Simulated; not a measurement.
# Co3W: a scan of the volume, part 2 of 4

This session on Co3W sets out to follow energy and moments against volume.

DFT r2SCAN, scalar-relativistic, plane waves, PAW. Earlier steps stand in the parts before.

### Step 7. V/V0 = 1, start: ferromagnetic

input.yaml

```yaml
crystal:
  lattice:
    - [3.5668730067, 0.0, 0.0]
    - [0.0, 3.5668730067, 0.0]
    - [0.0, 0.0, 3.5668730067]
  atoms:
    - { symbol: Co, position: [0.5, 0.5, 0.0], spin: 3.0 }
    - { symbol: Co, position: [0.5, 0.0, 0.5], spin: 3.0 }
    - { symbol: Co, position: [0.0, 0.5, 0.5], spin: 3.0 }
    - { symbol: W, position: [0.0, 0.0, 0.0] }
basis:
  ecutwfc: 500
kpoints:
  mp_grid: { grid: [12, 12, 12] }
hamiltonian:
  xc: r2scan
scf:
  occupations: { method: gaussian, width: 0.1 }
  lower_state_search: "off"
output:
  forces: true
  stress: true
  eigenvalues: true
  populations: true
magnetization:
  spin_polarized: true
```

Command:

```console
$ dft run input.yaml --threads 1 --pin off --max-ram 2560MiB --backend cpu --events-out ev --progress --plain --runs-dir out
```

Standard output:

```text
Warning: RAYON_NUM_THREADS=1 ignored (pool sized by the plan → 1); use --threads N
Engine: dft, x86_64-unknown-linux-gnu
Pseudopotentials: kind: paw
Pseudopotential: Co, paw, valence charge 17, recommended cutoff 500 eV (meta_gga), Co.paw
Pseudopotential: W, paw, valence charge 14, recommended cutoff 500 eV (meta_gga), W.paw
Functional definition: r2SCAN
  parameter k0 = 0.174
  parameter k1 = 0.065
  parameter a1 = 4.9479
  exchange = r2scan_x(k0 = k0, k1 = k1, a1 = a1)
  correlation = r2scan_c
Crystal: 4 atoms, lattice volume = 45.380 Å³
Basis set: ecut = 500 eV, 1189 PW (Γ), exchange–correlation on 108×108×108 points (64 copies of the dense FFT grid, shifted against one another)
Bands: 45, of which v1, the nominal top of the filled ones, is band 33 counted from 1 (32 counted from 0)
Symmetry: 48 space group operations
Space group: Pm-3m (ITA 221), of the structure as read, at distance tolerance 3.6e-5 Å
Magnetic group: BNS 221.92 (UNI 1594), of the structure as read, at distance tolerance 3.6e-5 Å
k-points: 84 of 1728
Non-local potential: Co, projectors of the file, l = 0: 3, l = 1: 2, l = 2: 3, l = 3: 1
Non-local potential: W, projectors of the file, l = 0: 3, l = 1: 2, l = 2: 2, l = 3: 1
PAW form: soft (Blöchl's): semilocal exchange-correlation on the pseudo side does not see the compensation charge
PAW frozen core: Co, regenerated for the run's functional (the file was generated under x = pbe(κ = 0.804, μ = 0.2195149727645171), c = pbe(β = 0.06672455060314922))
PAW frozen core: W, regenerated for the run's functional (the file was generated under x = pbe(κ = 0.804, μ = 0.2195149727645171), c = pbe(β = 0.06672455060314922))
PAW one-centre angular grid: Co, 590 points (default); XC on 160 Gauss nodes
PAW one-centre angular grid: W, 590 points (default); XC on 160 Gauss nodes
Initial density: superposition of atomic densities (chi_scale 0.1, normalization cell)
Starting moments: Σ|m| = 9 μB on 3 of 4 sites
Initial wavefunctions: pseudopotential atomic-orbital guess
Functional: x = r2scan, c = r2scan; τ floored in thin density (d = 2e-4 eV/Å³)
iter 1 solved again at ethr=3.07e-3 eV; its pass at ethr=3.10e-3 eV (dr2=2.00e0 eV) is discarded
SCF iter   1: F=-25788.937020 eV  HF=-25789.003517 eV  |F-HF|=6.65e-2  |Δ(HF+E_count)|=         —  Δρ=1.09e-1 (↑1.09e-1 ↓1.02e-1)  dr2=2.00e0  dr2_τ=9.75e-2  dr2_m=4.29e0  M=5.172 μB ∫|m|=5.928 μB  β_m=0.30  ethr=3.07e-3  ⟨swp⟩=1.3  Hψ=36826  notcnv=0
preconditioner: auto → Kerker (q_TF=auto, 2.897 Å⁻¹)  [metal: Δε(μ)=0.001 eV  Ē_g=10.160 eV  σ=0.100 eV  W_gap=0.00  n_scr=18 (ndim 8)  ℏωp=31.7 eV  f_vac=0.000  D(μ)=6.10/eV (n_scr^D=80)]
spin=Collinear: Kerker preconditioning applied to the charge; magnetization (m = ρ↑ − ρ↓) channel mixes plain (no charge-response kernel on spin).
SCF iter   2: F=-25789.571704 eV  HF=-25789.466560 eV  |F-HF|=1.05e-1  |Δ(HF+E_count)|=   4.63e-1  Δρ=9.05e-2 (↑8.98e-2 ↓9.05e-2)  dr2=1.15e0  dr2_τ=9.57e-2  dr2_m=3.20e0  M=4.736 μB ∫|m|=5.583 μB  β_m=0.76  ethr=3.07e-3  ⟨swp⟩=2.0  Hψ=10217  notcnv=0
Mixer restart at iter 2: flushing history
spin-set hold released at iteration 2 (the charge has settled, or the pull on large starting moments outlasts its swing): the magnetisation degrees of freedom join the quasi-Newton model from the next iteration; the mixer history was flushed
SCF iter   3: F=-25790.017917 eV  HF=-25789.977608 eV  |F-HF|=4.03e-2  |Δ(HF+E_count)|=   5.11e-1  Δρ=5.52e-2 (↑5.21e-2 ↓5.52e-2)  dr2=8.30e-1  dr2_τ=2.72e-2  dr2_m=1.08e0  M=3.746 μB ∫|m|=5.111 μB  β_m=1.20  ethr=1.76e-3  ⟨swp⟩=2.0  Hψ=10688  notcnv=0  defer=613  κ⁻¹=1.0e0(r=1)
SCF iter   4: F=-25790.782878 eV  HF=-25790.273699 eV  |F-HF|=5.09e-1  |Δ(HF+E_count)|=   2.96e-1  Δρ=1.58e-2 (↑1.58e-2 ↓1.43e-2)  dr2=2.19e-1  dr2_τ=2.70e-3  dr2_m=3.84e-2  M=2.301 μB ∫|m|=4.317 μB  β_m=1.20  ethr=1.28e-3  ⟨swp⟩=3.0  Hψ=12560  notcnv=0  defer=717  κ⁻¹=4.2e-2(r=2)
SCF iter   5: F=-25791.108162 eV  HF=-25790.787850 eV  |F-HF|=3.20e-1  |Δ(HF+E_count)|=   5.14e-1  Δρ=1.65e-2 (↑1.55e-2 ↓1.65e-2)  dr2=8.13e-2  dr2_τ=1.20e-3  dr2_m=7.57e-2  M=1.673 μB ∫|m|=3.584 μB  β_m=1.17  ethr=3.38e-4  ⟨swp⟩=2.6  Hψ=13707  notcnv=0  defer=741  κ⁻¹=1.6e-2(r=3)
SCF iter   6: F=-25791.264520 eV  HF=-25791.061204 eV  |F-HF|=2.03e-1  |Δ(HF+E_count)|=   2.73e-1  Δρ=7.91e-3 (↑7.91e-3 ↓6.13e-3)  dr2=2.57e-2  dr2_τ=1.35e-3  dr2_m=5.53e-3  M=1.355 μB ∫|m|=3.018 μB  β_m=1.20  ethr=1.25e-4  ⟨swp⟩=2.3  Hψ=13620  notcnv=0  defer=774  κ⁻¹=1.1e-2(r=4)
SCF iter   7: F=-25791.280312 eV  HF=-25791.164387 eV  |F-HF|=1.16e-1  |Δ(HF+E_count)|=   1.03e-1  Δρ=1.33e-2 (↑7.80e-3 ↓1.33e-2)  dr2=4.12e-2  dr2_τ=5.04e-4  dr2_m=3.87e-2  M=1.297 μB ∫|m|=2.862 μB  β_m=1.20  ethr=3.95e-5  ⟨swp⟩=2.0  Hψ=14202  notcnv=0  defer=779  κ⁻¹=3.6e-3(r=5)
SCF iter   8: F=-25791.338313 eV  HF=-25791.263111 eV  |F-HF|=7.52e-2  |Δ(HF+E_count)|=   9.87e-2  Δρ=8.91e-3 (↑6.19e-3 ↓8.91e-3)  dr2=1.28e-2  dr2_τ=2.66e-4  dr2_m=1.95e-2  M=1.196 μB ∫|m|=2.603 μB  β_m=1.20  ethr=3.95e-5  ⟨swp⟩=2.0  Hψ=10932  notcnv=0  defer=779  κ⁻¹=3.2e-4(r=6)
SCF iter   9: F=-25791.377451 eV  HF=-25791.357856 eV  |F-HF|=1.96e-2  |Δ(HF+E_count)|=   9.47e-2  Δρ=2.53e-3 (↑2.53e-3 ↓1.97e-3)  dr2=1.75e-3  dr2_τ=7.42e-5  dr2_m=4.69e-4  M=1.091 μB ∫|m|=2.251 μB  β_m=1.20  ethr=1.97e-5  ⟨swp⟩=2.1  Hψ=14256  notcnv=0  defer=779  κ⁻¹=1.3e-4(r=7)
SCF iter  10: F=-25791.384174 eV  HF=-25791.384532 eV  |F-HF|=3.58e-4  |Δ(HF+E_count)|=   2.67e-2  Δρ=2.28e-3 (↑1.12e-3 ↓2.28e-3)  dr2=1.96e-3  dr2_τ=4.02e-5  dr2_m=7.16e-4  M=1.040 μB ∫|m|=2.008 μB  β_m=1.20  ethr=2.69e-6  ⟨swp⟩=2.3  Hψ=15325  notcnv=0  defer=782  κ⁻¹=3.5e-5(r=8)
SCF iter  11: F=-25791.385546 eV  HF=-25791.385021 eV  |F-HF|=5.25e-4  |Δ(HF+E_count)|=   4.89e-4  Δρ=6.71e-4 (↑4.54e-4 ↓6.71e-4)  dr2=6.26e-5  dr2_τ=2.78e-6  dr2_m=9.09e-5  M=1.041 μB ∫|m|=2.010 μB  β_m=1.20  ethr=2.69e-6  ⟨swp⟩=1.6  Hψ=7954  notcnv=0  defer=782  κ⁻¹=2.2e-5(r=8)
SCF iter  12: F=-25791.385711 eV  HF=-25791.385492 eV  |F-HF|=2.20e-4  |Δ(HF+E_count)|=   4.71e-4  Δρ=3.55e-4 (↑2.37e-4 ↓3.55e-4)  dr2=2.61e-5  dr2_τ=1.41e-6  dr2_m=1.93e-5  M=1.036 μB ∫|m|=1.991 μB  β_m=1.20  ethr=9.63e-8  ⟨swp⟩=2.0  Hψ=11908  notcnv=0  defer=782  κ⁻¹=6.7e-5(r=8)
SCF iter  13: F=-25791.385719 eV  HF=-25791.385633 eV  |F-HF|=8.51e-5  |Δ(HF+E_count)|=   1.42e-4  Δρ=5.60e-4 (↑2.21e-4 ↓5.60e-4)  dr2=6.90e-5  dr2_τ=1.06e-6  dr2_m=5.30e-5  M=1.034 μB ∫|m|=1.984 μB  β_m=1.20  ethr=4.02e-8  ⟨swp⟩=2.0  Hψ=12210  notcnv=0  defer=782  κ⁻¹=3.0e-6(r=8)
SCF iter  14: F=-25791.385816 eV  HF=-25791.385813 eV  |F-HF|=3.36e-6  |Δ(HF+E_count)|=   1.80e-4  Δρ=9.60e-5 (↑5.52e-5 ↓9.60e-5)  dr2=2.10e-6  dr2_τ=1.17e-7  dr2_m=9.61e-7  M=1.029 μB ∫|m|=1.961 μB  β_m=1.20  ethr=4.02e-8  ⟨swp⟩=2.5  Hψ=12499  notcnv=0  defer=782  κ⁻¹=2.5e-6(r=8)
SCF iter  15: F=-25791.385819 eV  HF=-25791.385817 eV  |F-HF|=1.54e-6  |Δ(HF+E_count)|=   4.12e-6  Δρ=3.04e-5 (↑3.04e-5 ↓2.77e-5)  dr2=3.17e-7  dr2_τ=1.67e-8  dr2_m=8.53e-8  M=1.028 μB ∫|m|=1.958 μB  β_m=1.20  ethr=3.24e-9  ⟨swp⟩=2.0  Hψ=12211  notcnv=0  defer=782  κ⁻¹=2.5e-6(r=8)
SCF iter  16: F=-25791.385819 eV  HF=-25791.385818 eV  |F-HF|=1.09e-6  |Δ(HF+E_count)|=   8.59e-7  Δρ=2.88e-5 (↑2.88e-5 ↓2.14e-5)  dr2=2.79e-7  dr2_τ=1.05e-8  dr2_m=4.33e-8  M=1.028 μB ∫|m|=1.957 μB  β_m=1.20  ethr=4.87e-10  ⟨swp⟩=2.0  Hψ=9416  notcnv=0  defer=782  κ⁻¹=1.2e-6(r=8)
SCF iter  17: F=-25791.385819 eV  HF=-25791.385819 eV  |F-HF|=5.67e-7  |Δ(HF+E_count)|=   7.75e-7  Δρ=2.35e-5 (↑1.34e-5 ↓2.35e-5)  dr2=1.74e-7  dr2_τ=5.91e-9  dr2_m=2.16e-8  M=1.028 μB ∫|m|=1.956 μB  β_m=1.20  ethr=4.29e-10  ⟨swp⟩=2.0  Hψ=12200  notcnv=0  defer=782  κ⁻¹=3.8e-6(r=8)
SCF iter  18: F=-25791.385820 eV  HF=-25791.385819 eV  |F-HF|=2.17e-7  |Δ(HF+E_count)|=   6.37e-7  Δρ=1.13e-5 (↑1.13e-5 ↓5.97e-6)  dr2=2.07e-8  dr2_τ=4.23e-10  dr2_m=2.60e-8  M=1.028 μB ∫|m|=1.956 μB  β_m=1.20  ethr=1.54e-10  ⟨swp⟩=9.1  Hψ=37414  notcnv=0  κ⁻¹=1.3e-6(r=8)
SCF iter  19: F=-25791.385820 eV  HF=-25791.385820 eV  |F-HF|=5.28e-8  |Δ(HF+E_count)|=   2.69e-7  Δρ=6.43e-6 (↑3.32e-6 ↓6.43e-6)  dr2=5.88e-9  dr2_τ=2.98e-10  dr2_m=5.43e-9  M=1.028 μB ∫|m|=1.955 μB  ethr=3.18e-11  ⟨swp⟩=4.1  Hψ=21861  notcnv=0
SCF 1 converged in 19 iterations: F = -25791.385820 eV  dr2 = 5.88e-9
this state was not tested for a lower state beside it, because the mixer in use, unlike msr1, does not test its closes by its own steps (another_mixer; see scf.mixing.algorithm and scf.lower_state_search)
SCF converged after 19 iterations
Magnetization: 1.0276 μB (33.0138 up, 31.9862 down)
Absolute magnetization: 1.9562 μB (∫|ρ↑−ρ↓|, with the PAW one-centre terms)
Spin contamination: 0.1047 ħ² per cell (⟨S²⟩ above its minimum at these occupations)
Per-site moments (μB) at R_I (Å): [(0.4822120672616438, 1.0403910374008882), (0.4822120672616439, 1.0403910374008882), (0.4822120672616439, 1.0403910374008882), (-0.17935264717518962, 1.0403910374008882)]
Free energy (F): -25791.385820 eV
Harris-Foulkes:  -25791.385820 eV  (|F-HF|=5.28e-8)
Internal energy: -25791.379417 eV  (E = F + TS)
E sigma→0 (E₀):  -25791.382618 eV
Entropy (-TS):   -0.006403 eV (-1.601 meV/atom)
Fermi energy:    21.512209 eV
--- Per-component energies (eV) ---
  E_band       = -777.857787
  E_kinetic    = 1824.362667
  E_local      = -9156.169450  (includes V_loc(G=0)·N_el)
  E_nonlocal   = 1366.853376
  E_hartree    = 3870.649207
  E_xc         = -725.399382
  E_vxc        = -955.164462  (∫ρ·V_xc dr)
  E_paw        = -13164.247090  (= ΣΔE_a)
  E_vpaw       = -1657.113938  (= ΣTr[D̂ρ^β])
  E_aug_tail   = 0.000064  (compensation charges beyond the density's cutoff)
  E_vtau       = 58.078060  (kinetic-family band-sum trace: ∫τ·v_τ [+ j·A + Jᵃ·Aᵃ] dr)
  E_ewald      = -9805.955241
  E_core_change = -1.473567  (= ΣΔE_core)
  E_smearing   = -0.006403  (= −TS)
  E_closure    = 0.000000  (closes the sum)
  Σ components = -25791.385820   (vs F -25791.385820, Δ=0.00e0)
--- Forces (eV/Å), atoms counted from 1 ---
  atom   1  Co     0.00000000    -0.00000000    -0.00000000
  atom   2  Co    -0.00000000    -0.00000000    -0.00000000
  atom   3  Co     0.00000000     0.00000000    -0.00000000
  atom   4  W     -0.00000000     0.00000000    -0.00000000
  max |Σ_I F_I| component: 1.33e-28 eV/Å
--- Stress (GPa, compression-positive) ---
       -0.548213      -0.000000       0.000000
       -0.000000      -0.548213       0.000000
        0.000000       0.000000      -0.548213
  P = ⅓ Tr σ = -0.5482 GPa (-5.482 kbar)
--- Band table (eV; the first three rows and the last of 168) ---
  k-point 0 ↑: bands = ["-77.5970", "-77.5514", "-77.5514", "-54.9618", "-39.5020", "-39.5020", "-39.5020", "-39.3863", "-39.3863", "-39.3863", "-39.3015", "-39.3015", "-39.3015", "-18.5180", "-18.5180", "-18.5180", "11.4094", "15.0810", "15.0810", "16.3744", "16.3744", "16.3744", "16.6443", "19.0225", "19.0225", "19.0225", "20.5865", "20.5865", "21.0538", "21.1749", "21.1749", "21.1749", "23.2226", "23.2226", "24.1727", "24.1727", "24.1727", "24.6484", "24.6484", "24.6484", "32.1826", "34.2544", "34.2544", "34.2544", "35.5654"]
  k-point 1 ↑: bands = ["-77.5963", "-77.5520", "-77.5513", "-54.9618", "-39.5000", "-39.5000", "-39.4987", "-39.3869", "-39.3869", "-39.3865", "-39.3048", "-39.3029", "-39.3029", "-18.5238", "-18.5183", "-18.5183", "11.5181", "15.1436", "15.1507", "16.4144", "16.4242", "16.4242", "16.6800", "18.9741", "19.0566", "19.0566", "20.5445", "20.5964", "21.0135", "21.0135", "21.0144", "21.1751", "22.9198", "23.1594", "23.5754", "23.5754", "24.0952", "24.6359", "25.3634", "25.3634", "32.4001", "33.8212", "34.3837", "34.3837", "35.6548"]
  k-point 2 ↑: bands = ["-77.5942", "-77.5540", "-77.5513", "-54.9616", "-39.4942", "-39.4942", "-39.4890", "-39.3886", "-39.3886", "-39.3870", "-39.3146", "-39.3067", "-39.3067", "-18.5396", "-18.5192", "-18.5192", "11.8369", "15.3237", "15.3372", "16.5322", "16.5730", "16.5730", "16.7833", "18.8332", "19.1573", "19.1573", "20.4209", "20.5833", "20.5833", "20.6219", "20.8961", "21.1754", "22.1479", "22.8946", "22.8946", "22.9876", "23.8973", "24.6024", "26.3696", "26.3696", "32.7649", "33.1114", "34.6135", "34.6135", "35.8600"]
  k-point 83 ↓: bands = ["-76.7487", "-76.7487", "-76.7487", "-55.0751", "-38.7732", "-38.7732", "-38.7732", "-38.6064", "-38.5885", "-38.5885", "-38.5885", "-38.3446", "-38.3446", "-18.7271", "-18.7271", "-18.7271", "15.3927", "15.3927", "15.3927", "16.2968", "19.3644", "19.3644", "19.4746", "19.4746", "19.4746", "19.5652", "19.5652", "19.5652", "20.5844", "21.2361", "21.2361", "21.2361", "22.0449", "22.0449", "22.0449", "23.3069", "23.3069", "23.3069", "24.1992", "24.1992", "29.2232", "31.7416", "31.7416", "31.7416", "40.0197"]
--- Löwdin populations: 4 sites ---
  site symbol       q [e]    m [muB]
     0     Co     16.7620     0.4820
     1     Co     16.7620     0.4820
     2     Co     16.7620     0.4820
     3      W     13.9252    -0.3026
  spilling = 0.012137 (of n_electrons = 65.000000)
```

Run time: 2.3 min. Hardware: 1 thread of Intel Xeon at 2.50GHz (Skylake/Cascade Lake), shared host; peak memory 0.66 GiB.

Read-out: -6447.8457 eV/atom at zero smearing, pressure -0.55 GPa and no gap on the mesh. Site moments in spheres: Co +0.48 (×3), W -0.18 μB; cell moment 1.03 μB. The log warns that the state wasn't tested for a lower one.

(Continued in part 3 of 4.)
